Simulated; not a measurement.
# Rb3AlAu: one candidate of a structure search, part 2 of 2

Aim: relax a trial structure of Rb3AlAu and see where it ends.

DFT PBE, scalar-relativistic, plane waves, PAW.

## Step 4: Final relaxation

The end of the coarse run is made exact in the group found at a tolerance of 0.06 Å and reduced to its primitive cell.

input.yaml

```yaml
crystal:
  lattice:
    - [6.5670577687, 0.0, 0.0]
    - [0.0, 6.5670577687, 0.0]
    - [0.0, 0.0, 6.5670577687]
  atoms:
    - { symbol: Rb, position: [0.5, 0.0, 0.0] }
    - { symbol: Rb, position: [0.0, 0.5, 0.0] }
    - { symbol: Rb, position: [0.0, 0.0, 0.5] }
    - { symbol: Al, position: [0.5, 0.5, 0.5] }
    - { symbol: Au, position: [0.0, 0.0, 0.0] }
basis:
  ecutwfc: 420
kpoints:
  mp_grid: { grid: [6, 6, 6] }
hamiltonian:
  xc: pbe
scf:
  occupations: { method: gaussian, width: 0.1 }
output:
  forces: true
  stress: true
  eigenvalues: true
relax:
  adjacent_minimum: "off"
  f_tol: 0.01
  max_steps: 80
  cell: { stress_tol: 0.05 }
```

Run with:

```sh
$ dft run input.yaml --threads 1 --pin off --max-ram 2048MiB --backend cpu --events-out ev --progress --plain --runs-dir out
```

Output (excerpt; [...] marks lines left out):

```text
Warning: RAYON_NUM_THREADS=1 ignored (pool sized by the plan → 1); use --threads N
[...]
Pseudopotentials: kind: paw
Pseudopotential: Rb, paw, valence charge 9, recommended cutoff 420 eV (normal), Rb.paw
Pseudopotential: Al, paw, valence charge 3, recommended cutoff 420 eV (normal), Al.paw
Pseudopotential: Au, paw, valence charge 19, recommended cutoff 420 eV (normal), Au.paw
Functional definition: PBE
[...]
Crystal: 5 atoms, lattice volume = 283.213 Å³
Basis set: ecut = 420 eV, 5497 PW (Γ), exchange–correlation on 90×90×90 points (8 copies of the dense FFT grid, shifted against one another)
Bands: 30, of which v1, the nominal top of the filled ones, is band 25 counted from 1 (24 counted from 0)
Symmetry: 48 space group operations
Space group: Pm-3m (ITA 221), of the structure as read, at distance tolerance 6.6e-5 Å
k-points: 20 of 216
[...]
  atom   3  Rb     0.00000000     0.00000000     0.00000000
  atom   4  Al     0.00000000     0.00000000     0.00000000
  atom   5  Au    -0.00000000     0.00000000    -0.00000000
[...]
--- Stress (GPa, compression-positive) ---
        0.031382       0.000000       0.000000
        0.000000       0.031382       0.000000
        0.000000       0.000000       0.031382
  P = ⅓ Tr σ = 0.0314 GPa (0.314 kbar)
--- Band table (eV; the first three rows and the last of 20) ---
[...]
--- Relaxed structure (1 steps of the walk, 1 accepted, 1 SCFs on fresh bases) ---
  F+E_penalty+E_count = -23487.61997398 eV   max|allowed force component| = 5.299e-30 eV/Å   (the final SCF, on the basis selected at the relaxed cell)
  cell:  # Å, volume = 283.2126 Å³
    - [6.5670577687, 0.0, 0.0]
    - [0.0, 6.5670577687, 0.0]
    - [0.0, 0.0, 6.5670577687]
  atoms:
    - { symbol: Rb, position: [0.5, 0.0, 0.0] }
    - { symbol: Rb, position: [0.0, 0.5, 0.0] }
    - { symbol: Rb, position: [0.0, 0.0, 0.5] }
    - { symbol: Al, position: [0.5, 0.5, 0.5] }
    - { symbol: Au, position: [0.0, 0.0, 0.0] }
```

Wall time 37 s (1 thread of Arm Neoverse N1, shared host); peak memory 0.51 GiB.

The steps of the relaxation:

| step | energy from step 1 (eV/cell) | largest force component (eV/Å) | pressure (GPa) | volume (Å³) |
| --- | --- | --- | --- | --- |
| 1 | 0.0000 | 0.0000 | 0.03 | 283.21 |
| 2 | 0.0000 | 0.0000 | 0.03 | 283.21 |

Step 1 is the start. Step 2 repeats the geometry before it on a plane-wave basis chosen anew for that cell, so its energy need not be comparable with the rows above.

|  | before | after | change |
| --- | --- | --- | --- |
| a (Å) | 6.567 | 6.567 | 0.0 % |
| b (Å) | 6.567 | 6.567 | 0.0 % |
| c (Å) | 6.567 | 6.567 | 0.0 % |
| volume (Å³/atom) | 56.64 | 56.64 | 0.0 % |
| shortest distance (Å) | 3.284 | 3.284 | 0.0 % |
| space group (0.01 Å) | Pm-3m | Pm-3m | same |

The run keeps the 48 symmetry operations of the start, so it could not have lowered the symmetry.

## Step 5: Changed: hubbard.sites [{species: Au, l: d, u_eff: 4.0}], hubbard.double_counting fll

Changes to input.yaml since step 4:

```diff
@@ -17,2 +17,3 @@
   xc: pbe
+  hubbard: { sites: [{ species: Au, l: d, u_eff: 4.0 }], double_counting: fll }
 scf:
@@ -21,8 +22,3 @@
   forces: true
+  eigenvalues: true
   stress: true
-  eigenvalues: true
-relax:
-  adjacent_minimum: "off"
-  f_tol: 0.01
-  max_steps: 80
-  cell: { stress_tol: 0.05 }
```

Run with:

```sh
$ dft run input.yaml --threads 1 --pin off --max-ram 2048MiB --backend cpu --events-out ev --progress --plain --runs-dir out
```

Output (excerpt; [...] marks lines left out):

```text
Warning: RAYON_NUM_THREADS=1 ignored (pool sized by the plan → 1); use --threads N
Rb: projections on atomic orbitals take those of the free atom [Ar 3d10] 4s2 4p6 5s1, of charge +0.00 (hamiltonian.pseudopotentials.projection_atoms); the dataset's partial waves leave at most 2.5e-6 of an orbital's norm unspanned inside its sphere
Al: projections on atomic orbitals take those of the free atom [Ne] 3s2 3p1, of charge +0.00 (hamiltonian.pseudopotentials.projection_atoms); the dataset's partial waves leave at most 3.3e-8 of an orbital's norm unspanned inside its sphere
Au: projections on atomic orbitals take those of the free atom [Kr 4d10 4f14] 5s2 5p6 5d10 6s1, of charge +0.00 (hamiltonian.pseudopotentials.projection_atoms); the dataset's partial waves leave at most 9.9e-5 of an orbital's norm unspanned inside its sphere
[...]
[... 1 set-up line as earlier in the session ...]
[...]
SCF iter  12: F=-23487.530084 eV  HF=-23487.530084 eV  |F-HF|=2.10e-8  |Δ(HF+E_count)|=   1.09e-8  Δρ=3.04e-6  dr2=3.44e-8  ethr=2.04e-10  ⟨swp⟩=10.2  Hψ=3044  notcnv=0
[...]
SCF converged after 12 iterations
Free energy (F): -23487.530084 eV
[...]
E sigma→0 (E₀):  -23487.521122 eV
Entropy (-TS):   -0.017924 eV (-3.585 meV/atom)
Fermi energy:    3.148820 eV
[...]
--- Forces (eV/Å), atoms counted from 1 ---
  atom   1  Rb     0.00000000     0.00000000    -0.00000000
  atom   2  Rb    -0.00000000     0.00000000     0.00000000
  atom   3  Rb    -0.00000000    -0.00000000    -0.00000000
  atom   4  Al     0.00000000    -0.00000000    -0.00000000
  atom   5  Au    -0.00000000     0.00000000     0.00000000
[...]
--- Stress (GPa, compression-positive) ---
        0.077771       0.000000       0.000000
        0.000000       0.077771       0.000000
        0.000000       0.000000       0.077771
  P = ⅓ Tr σ = 0.0778 GPa (0.778 kbar)
--- Band table (eV; the first three rows and the last of 20) ---
[...]
Occupation matrices written to <dir>
```

Wall time 25 s (1 thread of Arm Neoverse N1, shared host); peak memory 0.59 GiB.

```
    run     ending                                         energy change  pressure (GPa)  gap (eV)  force (eV/Å)  cycles  time
 step 4  converged                                                     0             0.0      0.00          0.00       -  37 s
variant  converged  +18.0 meV/atom (U changed: no physical gain or loss)             0.1      0.00          0.00      12  25 s
```

Changing the Hubbard U moves the energy by +18.0 meV/atom. The U term adds an energy of its own, so the shift says nothing about which run is better.

## Step 6: What came out

The summary covers parts 1 to 2. Changes of volume or cell count from the first structure of part 1.

```
                              quantity                                                                      value
symmetry at the end (tolerance 0.05 Å)                                                space group Pm-3m (No. 221)
                     conventional cell  a = 6.567 Å, b = 6.567 Å, c = 6.567 Å, α = 90.00°, β = 90.00°, γ = 90.00°
                                volume                                                              56.64 Å³/atom
              energy over the elements                                                              +0.25 eV/atom
                       gap on the mesh                                                               none (metal)
```

The space group Pm-3m (No. 221) is kept, and the volume per atom grows by 82.8 % from the first guess. With a positive formation energy it can't be a ground state. No finished test with a distortion of lower symmetry is shown, so the end may be a saddle point. The runs treat Au without spin-orbit coupling.
